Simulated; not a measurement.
**GaNHO (quartet): geometry optimisation**

Where does this start of GaNHO (quartet) end when it is relaxed?

The runs use an electronic-structure code, Gaussian basis; UKS PBE0/def2-TZVP.

### 1 The starting structure

4 atoms, charge 0, spin multiplicity 4.

Atoms are counted from 1 here; the program's logs count them from 0.

Bond lengths: Ga1–O2 1.810 Å, Ga1–H4 1.940 Å, O2–N3 1.271 Å. Angles: O2–Ga1–H4 115.0°, Ga1–O2–N3 172.9°.

Coordinates:

```xyz
4
charge 0, multiplicity 4
Ga   -0.69939   -0.10652   -0.00047
O     1.10249    0.06567    0.00023
N     2.34323    0.34264    0.00152
H    -1.68349    1.56481    0.00800
```

The start was built by rule and, where that kept it together, relaxed with GFN2-xTB. Sticks and bond lists go by distance. No spin-orbit coupling is included. 

### 2 Relaxation

in.yaml

```yaml
crystal:
  periodic: [false, false, false]
  atoms:
    - {symbol: Ga, position_ang: [-0.699385, -0.106524, -0.000475]}
    - {symbol: O, position_ang: [1.102490, 0.065673, 0.000235]}
    - {symbol: N, position_ang: [2.343228, 0.342639, 0.001520]}
    - {symbol: H, position_ang: [-1.683490, 1.564813, 0.008005]}
basis:
  gaussian: {orbitals: def2-TZVP}
magnetization: {spin_polarized: true, initial_magnetization: 3}
hamiltonian: {xc: pbe0}
relax: {f_tol: 0.004, max_steps: 80}
```

On the command line:

```bash
$ dft run in.yaml --threads 1 --pin off --events-out ev --progress --plain --max-ram 2176MiB
```

The program printed:

```text
Functional definition: PBE0
  name "PBE0"
  cite "Adamo & Barone, J. Chem. Phys. 110, 6158 (1999) doi:10.1063/1.478522"
  cite "Perdew, Burke & Ernzerhof, Phys. Rev. Lett. 77, 3865 (1996) doi:10.1103/PhysRevLett.77.3865"
  parent pbe
  parameter a = 0.25
  parameter kappa = 0.804
  parameter beta = 0.06672455060314922
  exchange = (1 - a)*pbe_x(kappa = kappa, mu = beta*pi^2/3) + a*exact_x
  correlation = pbe_c(beta = beta)
763 factors; their error is unknown
mean field evaluation 1: about -55914.0199 eV, gradient 2.8e1 eV
mean field evaluation 2: about -55901.4665 eV, gradient 5.9e1 eV
mean field evaluation 4: about -55917.2108 eV, gradient 3.2e0 eV
mean field evaluation 8: about -55917.2480 eV, gradient 1.2e-1 eV
mean field evaluation 16: about -55917.4513 eV, gradient 6.9e-4 eV
mean field -55917.45129560 eV, -2054.9284329034 hartree, gradient 6.0e-5 eV, S^2 3.775314; 0 other end points of the search recorded, 0 dependent functions left out
the calculation of the forces begins
reference -55917.45132189 eV, -2054.9284338698 hartree; 25, 22 occupied and 91, 94 virtual orbitals, 763 factors
relax step   1: F+E_penalty+E_count = -55917.45129560 eV  Δ(F+E_penalty+E_count) = +0.000e0 eV  max|allowed force component| = 1.293e0 eV/Å  Δτ_max = 0.0000 Å  (34 SCF iters, accepted)
these checks for a lower state are left out or cut short: starts, cluster_reference, orbital_swaps, neighbouring_geometries, increment
763 factors; their error is unknown
mean field -55917.77365734 eV, -2054.9402794791 hartree, gradient 1.1e-5 eV, S^2 3.763906; 0 other end points of the search recorded, 0 dependent functions left out
the calculation of the forces begins
reference -55917.77368397 eV, -2054.9402804577 hartree; 25, 22 occupied and 91, 94 virtual orbitals, 763 factors
relax step   2: F+E_penalty+E_count = -55917.77365734 eV  Δ(F+E_penalty+E_count) = -3.224e-1 eV  max|allowed force component| = 3.184e-1 eV/Å  Δτ_max = 0.1949 Å  (39 SCF iters, accepted)
these checks for a lower state are left out or cut short: starts, cluster_reference, orbital_swaps, neighbouring_geometries, increment
763 factors; their error is unknown
mean field evaluation 32: about -55917.5914 eV, gradient 5.1e-2 eV
mean field -55917.79452161 eV, -2054.9410462268 hartree, gradient 2.6e-5 eV, S^2 3.764515; 0 other end points of the search recorded, 0 dependent functions left out
the calculation of the forces begins
reference -55917.79454820 eV, -2054.9410472038 hartree; 25, 22 occupied and 91, 94 virtual orbitals, 763 factors
relax step   3: F+E_penalty+E_count = -55917.79452161 eV  Δ(F+E_penalty+E_count) = -2.086e-2 eV  max|allowed force component| = 3.107e-1 eV/Å  Δτ_max = 0.0500 Å  (33 SCF iters, accepted)
these checks for a lower state are left out or cut short: starts, cluster_reference, orbital_swaps, neighbouring_geometries, increment
763 factors; their error is unknown
mean field -55917.81986592 eV, -2054.9419776130 hartree, gradient 2.6e-5 eV, S^2 3.764778; 0 other end points of the search recorded, 0 dependent functions left out
the calculation of the forces begins
reference -55917.81989247 eV, -2054.9419785886 hartree; 25, 22 occupied and 91, 94 virtual orbitals, 763 factors
relax step   4: F+E_penalty+E_count = -55917.81986592 eV  Δ(F+E_penalty+E_count) = -2.534e-2 eV  max|allowed force component| = 4.065e-1 eV/Å  Δτ_max = 0.0822 Å  (33 SCF iters, accepted)
these checks for a lower state are left out or cut short: starts, cluster_reference, orbital_swaps, neighbouring_geometries, increment
763 factors; their error is unknown
mean field -55917.82538660 eV, -2054.9421804943 hartree, gradient 1.4e-5 eV, S^2 3.765215; 0 other end points of the search recorded, 0 dependent functions left out
the calculation of the forces begins
reference -55917.82541243 eV, -2054.9421814436 hartree; 25, 22 occupied and 91, 94 virtual orbitals, 763 factors
relax step   5: F+E_penalty+E_count = -55917.82538660 eV  Δ(F+E_penalty+E_count) = -5.521e-3 eV  max|allowed force component| = 2.017e0 eV/Å  Δτ_max = 0.1948 Å  (40 SCF iters, accepted)
these checks for a lower state are left out or cut short: starts, cluster_reference, orbital_swaps, neighbouring_geometries, increment
763 factors; their error is unknown
mean field -55917.95110332 eV, -2054.9468004984 hartree, gradient 1.5e-5 eV, S^2 3.763047; 0 other end points of the search recorded, 0 dependent functions left out
the calculation of the forces begins
reference -55917.95112915 eV, -2054.9468014476 hartree; 25, 22 occupied and 91, 94 virtual orbitals, 763 factors
relax step   6: F+E_penalty+E_count = -55917.95110332 eV  Δ(F+E_penalty+E_count) = -1.257e-1 eV  max|allowed force component| = 6.569e-1 eV/Å  Δτ_max = 0.1157 Å  (38 SCF iters, accepted)
these checks for a lower state are left out or cut short: starts, cluster_reference, orbital_swaps, neighbouring_geometries, increment
763 factors; their error is unknown
mean field evaluation 64: about -55917.7506 eV, gradient 1.4e0 eV
mean field -55917.95958576 eV, -2054.9471122224 hartree, gradient 1.5e-5 eV, S^2 3.762923; 0 other end points of the search recorded, 0 dependent functions left out
the calculation of the forces begins
reference -55917.95961151 eV, -2054.9471131687 hartree; 25, 22 occupied and 91, 94 virtual orbitals, 763 factors
relax step   7: F+E_penalty+E_count = -55917.95958576 eV  Δ(F+E_penalty+E_count) = -8.482e-3 eV  max|allowed force component| = 4.066e-2 eV/Å  Δτ_max = 0.0283 Å  (35 SCF iters, accepted)
these checks for a lower state are left out or cut short: starts, cluster_reference, orbital_swaps, neighbouring_geometries, increment
763 factors; their error is unknown
mean field -55917.95995207 eV, -2054.9471256841 hartree, gradient 1.3e-5 eV, S^2 3.762896; 0 other end points of the search recorded, 0 dependent functions left out
the calculation of the forces begins
reference -55917.95997779 eV, -2054.9471266291 hartree; 25, 22 occupied and 91, 94 virtual orbitals, 763 factors
relax step   8: F+E_penalty+E_count = -55917.95995207 eV  Δ(F+E_penalty+E_count) = -3.663e-4 eV  max|allowed force component| = 1.624e-2 eV/Å  Δτ_max = 0.0128 Å  (36 SCF iters, accepted)
these checks for a lower state are left out or cut short: starts, cluster_reference, orbital_swaps, neighbouring_geometries, increment
763 factors; their error is unknown
mean field -55917.95999247 eV, -2054.9471271686 hartree, gradient 1.4e-5 eV, S^2 3.762880; 0 other end points of the search recorded, 0 dependent functions left out
the calculation of the forces begins
reference -55917.96001817 eV, -2054.9471281130 hartree; 25, 22 occupied and 91, 94 virtual orbitals, 763 factors
relax step   9: F+E_penalty+E_count = -55917.95999247 eV  Δ(F+E_penalty+E_count) = -4.039e-5 eV  max|allowed force component| = 4.818e-3 eV/Å  Δτ_max = 0.0047 Å  (35 SCF iters, accepted)
these checks for a lower state are left out or cut short: starts, cluster_reference, orbital_swaps, neighbouring_geometries, increment
763 factors; their error is unknown
mean field -55917.95999430 eV, -2054.9471272359 hartree, gradient 2.2e-5 eV, S^2 3.762877; 0 other end points of the search recorded, 0 dependent functions left out
the calculation of the forces begins
reference -55917.96001999 eV, -2054.9471281802 hartree; 25, 22 occupied and 91, 94 virtual orbitals, 763 factors
relax step  10: F+E_penalty+E_count = -55917.95999430 eV  Δ(F+E_penalty+E_count) = -1.832e-6 eV  max|allowed force component| = 1.893e-3 eV/Å  Δτ_max = 0.0014 Å  (27 SCF iters, accepted)
763 factors; their error is unknown
mean field evaluation 96: about -55914.6556 eV, gradient 2.8e1 eV
mean field -55917.95999430 eV, -2054.9471272359 hartree, gradient 2.2e-5 eV, S^2 3.762877; 1 other end points of the search recorded, 0 dependent functions left out
the calculation of the forces begins
reference -55917.96001999 eV, -2054.9471281802 hartree; 25, 22 occupied and 91, 94 virtual orbitals, 763 factors
Total energy: -55917.96001999 eV, -2054.9471281802 hartree
Atom 0 at    -0.759852    -0.025654    -0.000063 Å, force    -0.000905     0.000111     0.000001 eV/Å
Atom 1 at     1.078471    -0.225539    -0.001225 Å, force    -0.000874    -0.001450    -0.000007 eV/Å
Atom 2 at     2.024526     0.632030     0.003001 Å, force     0.001893     0.001394     0.000007 eV/Å
Atom 3 at    -1.280302     1.485764     0.007573 Å, force    -0.000114    -0.000055    -0.000000 eV/Å
Dipole moment:    -0.691465    -0.114841    -0.000517 e Å
```

It took 56 s on 1 thread of Arm Neoverse V1, shared host; peak memory 0.25 GiB.

Energy and force along the way:

| step | energy from step 1 (eV) | largest force component (eV/Å) |
| --- | --- | --- |
| 1 | 0.0000 | 1.2925 |
| 2 | -0.3224 | 0.3184 |
| 3 | -0.3432 | 0.3107 |
| 4 | -0.3686 | 0.4065 |
| 5 | -0.3741 | 2.0172 |
| 6 | -0.4998 | 0.6569 |
| 7 | -0.5083 | 0.0407 |
| 8 | -0.5087 | 0.0162 |
| 9 | -0.5087 | 0.0048 |
| 10 | -0.5087 | 0.0019 |

Bonds that changed most:

| bond | before (Å) | after (Å) | change (Å) |
| --- | --- | --- | --- |
| Ga1–H4 | 1.940 | 1.599 | -0.341 |
| Ga1–O2 | 1.810 | 1.849 | +0.039 |
| O2–N3 | 1.271 | 1.277 | +0.006 |

Mulliken charges at the end point, from the report:

| atom | value (e) |
| --- | --- |
| Ga1 | 0.37 |
| O2 | -0.23 |
| N3 | -0.12 |
| H4 | -0.02 |

At the end: Bond lengths: Ga1–O2 1.849 Å, Ga1–H4 1.599 Å, O2–N3 1.277 Å. Angles: O2–Ga1–H4 115.2°, Ga1–O2–N3 131.6°.

### 3 What came out

| quantity | value |
| --- | --- |
| steps | 10 |
| energy gained | 0.509 eV |
| shift from the start (rms) | 0.335 Å |
| total energy | -55917.9600 eV |
| dipole moment | 3.37 D |
| ⟨S²⟩ | 3.763 |

The bonds of the start are those of the end. Ga1–H4 went from 1.940 to 1.599 Å. No vibrations were run, so this is a stationary point, not a proven minimum, and this spin need not be the ground state's.
